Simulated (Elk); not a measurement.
CaPb: equation of state with PBE

The system is CaPb.

```
Pb Ca
1.0
     3.56664    0.00000    0.00000
     0.00000    3.56664    0.00000
     0.00000    0.00000    4.62751
Pb Ca
1 1
Direct
  0.50000 0.50000 0.50000
  0.00000 0.00000 0.00000
```

The cell comes from a database or a generator and needn't be the stable form of this composition.

- Program: Elk 11.2.3 (patched build)
- Task: equation of state
- Functional: PBE
- Potentials or basis: APW+lo converged
- rgkmax: 10
- k mesh: 8 × 8 × 6
- Occupations: fermi-dirac, width 0.05 eV
- Spin: no spin polarisation

The equilibrium volume is 30.17 Å³/atom, the bulk modulus at fixed shape and positions is 34 GPa and the pressure derivative of the bulk modulus is 4.3.

Energy against volume, from the lowest point:
| volume (Å³/atom) | energy (meV/atom) |
| --- | --- |
| 27.667 | 25.83 |
| 28.256 | 14.50 |
| 28.844 | 6.66 |
| 29.433 | 1.93 |
| 30.022 | 0.00 |
| 30.610 | 0.59 |
| 31.199 | 3.48 |

All runs of the series together: 10 min on 2 threads of Arm Neoverse V2, with other jobs on the host.

Caveat: the cell was scaled at fixed shape and fractional positions, which overstates the stiffness of a crystal with free parameters, most of all of layers and chains. The run has no spin-orbit coupling, so splittings on Pb are missing.
